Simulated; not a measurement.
# ZrH2 (singlet): one geometry, many settings at angle H2–Zr1–H3 = 101.4°

What do other methods and options give for ZrH2 (singlet) at this geometry, and how long do they take?

Method: the settings change from run to run; program: unnamed code, Gaussian basis.

21 further runs of the same task are left out: 14 for a known fault of the program, 5 that didn't finish, 2 set aside as unsound or not needed.

## (1) The geometry

The geometry derives from a PBE0/def2-TZVP stationary point (not a proven minimum). One angle is set to the value named; bond lengths are kept. No spin-orbit coupling is included. Elements past krypton take def2 core potentials.

3 atoms, charge 0, spin multiplicity 1.

Atoms are counted from 1 here; the program's logs count them from 0.

Bond lengths: Zr1–H2 1.929 Å, Zr1–H3 1.929 Å. Angles: H2–Zr1–H3 101.4°.

Coordinates:

```xyz
3
H2Zr
Zr   -0.0264    0.0000    0.0000
H     1.1953    0.0000   -1.4926
H     1.1953    0.0000    1.4926
```

## (2) MP2 on UHF/def2-SVP

Input file in.yaml:

```yaml
crystal:
  periodic: [false, false, false]
  atoms:
    - {symbol: Zr, position_ang: [-0.026413, 0.000000, 0.000000]}
    - {symbol: H, position_ang: [1.195252, 0.000000, -1.492583]}
    - {symbol: H, position_ang: [1.195252, 0.000000, 1.492583]}
basis:
  gaussian: {orbitals: def2-SVP}
magnetization: {spin_polarized: true, initial_magnetization: 0}
correlation: {method: mp2, electrons: outside_noble_gas}
```

On the command line:

```
$ dft run in.yaml --threads 1 --pin off --events-out ev --progress --plain --max-ram 2393MiB
```

What it wrote:

```text
Functional definition: HF
  name "HF"
  cite "Fock, Z. Phys. 61, 126 (1930) doi:10.1007/BF01340294"
  parent pbe
  exchange = exact_x
  correlation = 0
436 factors; integrals over basis functions are off by at most 9.4e-4 eV
mean field evaluation 1: about -1291.2917 eV, gradient 1.3e1 eV
mean field evaluation 2: about -1291.2929 eV, gradient 1.3e1 eV
mean field evaluation 4: about -1293.4649 eV, gradient 1.8e0 eV
mean field evaluation 8: about -1293.6041 eV, gradient 2.4e-1 eV
mean field evaluation 16: about -1293.6190 eV, gradient 6.8e-2 eV
mean field evaluation 32: about -1293.6781 eV, gradient 5.3e-1 eV
mean field evaluation 64: about -1294.2004 eV, gradient 1.1e0 eV
mean field evaluation 96: about -1294.3850 eV, gradient 7.5e-5 eV
mean field evaluation 128: about -1293.9321 eV, gradient 7.8e0 eV
mean field evaluation 160: about -1294.0543 eV, gradient 1.7e-6 eV
mean field evaluation 192: about -1294.0750 eV, gradient 5.8e-1 eV
mean field evaluation 224: about -1294.0519 eV, gradient 8.9e-2 eV
mean field evaluation 256: about -1294.4714 eV, gradient 7.0e-1 eV
mean field evaluation 288: about -1294.3144 eV, gradient 1.2e0 eV
mean field evaluation 320: about -1294.4652 eV, gradient 1.8e-1 eV
mean field evaluation 352: about -1294.0543 eV, gradient 1.8e-2 eV
mean field evaluation 384: about -1293.6198 eV, gradient 3.1e-6 eV
mean field -1294.47677029 eV, -47.5711438803 hartree, gradient 2.3e-6 eV, S^2 0.984923; 25 other end points of the search recorded, 0 dependent functions left out
4 core orbitals not correlated: weight in the atoms' cores, before any rotation towards them, 0.999 or more for the frozen orbitals, at most 0.000 for the correlated occupied ones
reference -1294.47677029 eV, -47.5711438803 hartree; 3, 3 occupied and 34, 34 virtual orbitals, 436 factors
second order -1.82044947 eV of doubles, -0.00000000 eV of singles
Total energy: -1296.29721976 eV, -47.6380441644 hartree
```

It took 11 s on 1 thread of Intel Xeon at 2.50GHz, shared host.

From the report: ⟨S²⟩ of the determinant 0.985 (pure singlet: 0.00). The determinant is far from a pure spin state, so its energy mixes those of several spin states (harmless only where they are near-degenerate, as at dissociation).

## (3) MP2 on RHF/def2-TZVP

Input file in.yaml:

```yaml
crystal:
  periodic: [false, false, false]
  atoms:
    - {symbol: Zr, position_ang: [-0.026413, 0.000000, 0.000000]}
    - {symbol: H, position_ang: [1.195252, 0.000000, -1.492583]}
    - {symbol: H, position_ang: [1.195252, 0.000000, 1.492583]}
basis:
  gaussian: {orbitals: def2-TZVP}
magnetization: {spin_polarized: false}
correlation: {method: mp2, electrons: all}
output: {forces: true}
```

Launched as before.

What it wrote, cut to the lines that bear on the results:

```text
Functional definition: HF
  name "HF"
  cite "Fock, Z. Phys. 61, 126 (1930) doi:10.1007/BF01340294"
  parent pbe
[...]
466 factors; integrals over basis functions are off by at most 9.0e-4 eV
[...]
mean field -1294.01030257 eV, -47.5540015078 hartree, gradient 2.7e-6 eV, S^2 0.000000; 12 other end points of the search recorded, 0 dependent functions left out; unrestricted orbitals would lower it
[...]
reference -1294.01030257 eV, -47.5540015078 hartree; 7, 7 occupied and 45, 45 virtual orbitals, 466 factors
second order -7.51070618 eV of doubles, -0.00000000 eV of singles
[...]
Total energy: -1301.52100875 eV, -47.8300148690 hartree
Atom 0 at    -0.026413     0.000000     0.000000 Å, force     2.036661    -0.000000    -0.000000 eV/Å
Atom 1 at     1.195252     0.000000    -1.492583 Å, force    -1.018331     0.000000     0.664758 eV/Å
Atom 2 at     1.195252     0.000000     1.492583 Å, force    -1.018331    -0.000000    -0.664758 eV/Å
Dipole moment:    -0.414263    -0.000000     0.000000 e Å
```

Run time: 6 s. Hardware: 1 thread of Intel Xeon at 2.50GHz, shared host.

## (4) CCSDT(Q)/def2-SVP

in.yaml: that of step 3 with these lines changed.

```diff
@@ -7,5 +7,6 @@
 basis:
-  gaussian: {orbitals: def2-TZVP}
+  gaussian: {orbitals: def2-SVP}
 magnetization: {spin_polarized: false}
-correlation: {method: mp2, electrons: all}
+hamiltonian: {xc: {name: PBE0}}
+correlation: {method: ccsdt_q, electrons: outside_noble_gas}
 output: {forces: true}
```

Launched as before.

What it wrote, cut to the lines that bear on the results:

```text
Functional definition: PBE0
  name "PBE0"
  cite "Adamo & Barone, J. Chem. Phys. 110, 6158 (1999) doi:10.1063/1.478522"
  cite "Perdew, Burke & Ernzerhof, Phys. Rev. Lett. 77, 3865 (1996) doi:10.1103/PhysRevLett.77.3865"
  parent pbe
[...]
742 factors; integrals over basis functions are off by at most 1.5e-7 eV
[...]
mean field -1307.59054614 eV, -48.0530662539 hartree, gradient 1.8e-6 eV, S^2 0.000000; 2 other end points of the search recorded, 0 dependent functions left out; unrestricted orbitals would lower it
[...]
unrestricted determinant -1294.47678056 eV, -47.5711442575 hartree, S^2 0.9849
4 core orbitals not correlated: weight in the atoms' cores, before any rotation towards them, 0.999 or more for the frozen orbitals, at most 0.000 for the correlated occupied ones
reference -1293.34614367 eV, -47.5295941182 hartree; 3, 3 occupied and 34, 34 virtual orbitals, 742 factors
second order -2.44761640 eV of doubles, -0.19261893 eV of singles
cycle   1  -2.96185523 eV  change   -3.4e-1 eV  update   9.0e-2
[...]
cycle  33  -3.54118351 eV  change   -1.2e-7 eV  update   3.1e-7
perturbative correction -0.01018570 eV, -0.0003743175 hartree
[...]
Total energy: -1296.89751287 eV, -47.6601045293 hartree
Atom 0 at    -0.026413     0.000000     0.000000 Å, force     1.448277    -0.000000     0.000000 eV/Å
Atom 1 at     1.195252     0.000000    -1.492583 Å, force    -0.724139    -0.000000     0.305383 eV/Å
Atom 2 at     1.195252     0.000000     1.492583 Å, force    -0.724139     0.000000    -0.305383 eV/Å
Dipole moment:    -0.397812     0.000000    -0.000000 e Å
```

Run time: 59 s. Hardware: 1 thread of Intel Xeon at 2.50GHz, shared host; peak memory 0.44 GiB.

From the report: correlation -3.5514 eV; T1 0.060; largest double amplitude 0.29. The orbitals are Kohn-Sham ones, so correlation energy and T1 don't compare with those on Hartree-Fock orbitals.

## (5) The runs in one table

Where basis and cores are those of an earlier FCI/def2-SVP run (-1296.9081 eV), and the state is the same kind, the miss against it is given.

| level | correlated | functions | energy (eV) | from FCI (meV) | time |
| --- | --- | --- | --- | --- | --- |
| MP2 on UHF/def2-SVP | outside noble gas | 41 | -1296.2972 | 610.9 | 11 s |
| MP2 on RHF/def2-TZVP | all | 52 | -1301.5210 |  | 6 s |
| CCSDT(Q)/def2-SVP (on PBE0 orbitals) | outside noble gas | 41 | -1296.8975 | 10.6 | 59 s |

## (6) Outcome

| quantity | value |
| --- | --- |
| runs | 3 |
| quickest | MP2 on RHF/def2-TZVP, 6 s |
| slowest | CCSDT(Q)/def2-SVP (on PBE0 orbitals), 59 s |

Total energies in different bases, with other cores or another treatment of relativity can't be set against each other. CCSDT(Q)/def2-SVP (on PBE0 orbitals) took 10 times as long as MP2 on RHF/def2-TZVP; the jobs differ in more than the method. Among the correlated runs with a miss given, it spans +11 to +611 meV. Cores frozen from Kohn-Sham orbitals shift the total energy.
